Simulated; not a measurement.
# Mo2C: which structure is lowest, part 4 of 4

Which of 2 starting structures gives the lowest energy for Mo2C? Each is relaxed alike.

DFT PBE, scalar-relativistic, plane waves, PAW. The steps go on from the part before.

## 9. Changing settings: xc r2scan, hubbard.sites [{species: Mo, l: d, u_eff: 2.0}], hubbard.double_counting amf

Input file input.yaml:

```yaml
crystal:
  lattice:
    - [-2.1495397901, 2.1495397901, 4.0380738078]
    - [2.1495397901, -2.1495397901, 4.0380738078]
    - [2.1495397901, 2.1495397901, -4.0380738078]
  atoms:
    - { symbol: Mo, position: [0.2555255402, 0.2555255402, 0.0] }
    - { symbol: Mo, position: [0.0055255402, 0.5055255402, 0.5] }
    - { symbol: Mo, position: [0.4944744598, 0.9944744598, 0.5] }
    - { symbol: Mo, position: [0.7444744598, 0.7444744598, 0.0] }
    - { symbol: C, position: [0.0, 0.0, 0.0] }
    - { symbol: C, position: [0.75, 0.25, 0.5] }
basis:
  ecutwfc: 420
kpoints:
  mp_grid: { grid: [12, 12, 12] }
hamiltonian:
  xc: r2scan
  hubbard: { sites: [{ species: Mo, l: d, u_eff: 2.0 }], double_counting: amf }
scf:
  occupations: { method: gaussian, width: 0.1 }
output:
  forces: true
  eigenvalues: true
  stress: true
```

Started as:

```console
dft run input.yaml --threads 1 --pin off --max-ram 2560MiB --backend cpu --events-out ev --progress --plain --runs-dir out
```

Standard output (excerpt; [...] marks lines left out):

```text
Warning: basis.ecutwfc = 420 eV is below the records' recommended 500 eV, and the density's cutoff is lower with it unless basis.ecutrho_ratio is high enough to keep the records' density cutoff: compare with a run at a higher cutoff
Warning: RAYON_NUM_THREADS=1 ignored (pool sized by the plan → 1); use --threads N
Mo: projections on atomic orbitals take those of the free atom [Ar 3d10] 4s2 4p6 4d5 5s1, of charge +0.00 (hamiltonian.pseudopotentials.projection_atoms); the dataset's partial waves leave at most 6.0e-6 of an orbital's norm unspanned inside its sphere
[...]
  atom   1  Mo    -0.00000000     0.00000000     0.21238869
  atom   2  Mo     0.00000000     0.00000000     0.21238869
  atom   3  Mo     0.00000000     0.00000000    -0.21238869
  atom   4  Mo     0.00000000     0.00000000    -0.21238869
  atom   5  C      0.00000000     0.00000000     0.00000000
  atom   6  C      0.00000000     0.00000000     0.00000000
[...]
--- Stress (GPa, compression-positive) ---
       -1.856103      -0.000000       0.000000
       -0.000000      -1.856103       0.000000
        0.000000      -0.000000      -3.018373
  P = ⅓ Tr σ = -2.2435 GPa (-22.435 kbar)
--- Band table (eV; the first three rows and the last of 163) ---
[...]
Occupation matrices written to <dir>
```

Wall time 98 s (1 thread of Arm Neoverse V1, shared host); peak memory 1.1 GiB.

| run | ending | energy change | pressure (GPa) | gap (eV) | force (eV/Å) | cycles | time |
| --- | --- | --- | --- | --- | --- | --- | --- |
| step 8 | converged | - | 0.0 | 0.00 | 0.00 | - | 3.6 min |
| variant | converged | not comparable | -2.2 | 0.00 | 0.21 | 9 | 98 s |

A change of functional puts the total energy on another scale; the pressure goes from 0.0 to -2.2 GPa and the largest force goes from 0.00 to 0.21 eV/Å. The Hubbard U changed too. The cutoff is under what these potentials recommend, as the log warns, so basis error is mixed in.

## 10. What came out

This closing draws on all 4 parts.

Formation energies count from the elements, computed with the same settings in runs not shown here.

| candidate | start | space group at the end | atoms | volume (Å³/atom) | energy above the lowest (meV/atom) | gap on the mesh (eV) | formation energy (eV/atom) |
| --- | --- | --- | --- | --- | --- | --- | --- |
| A | structure listed in a database for this formula (P-3m1, No. 164) | P-3m1 | 3 | 12.59 | 0.0 | 0.00 | -0.071 |
| B | anatase type (I4_1/amd, No. 141) | I4_1/amd | 6 | 12.44 | 3.7 | 0.00 | -0.068 |

What this shows: A (P-3m1) is lowest, 4 meV/atom under B. The ranking holds among these candidates alone. With -0.07 eV/atom the lowest lies under the elements, which doesn't yet make it stable against other compounds of them.
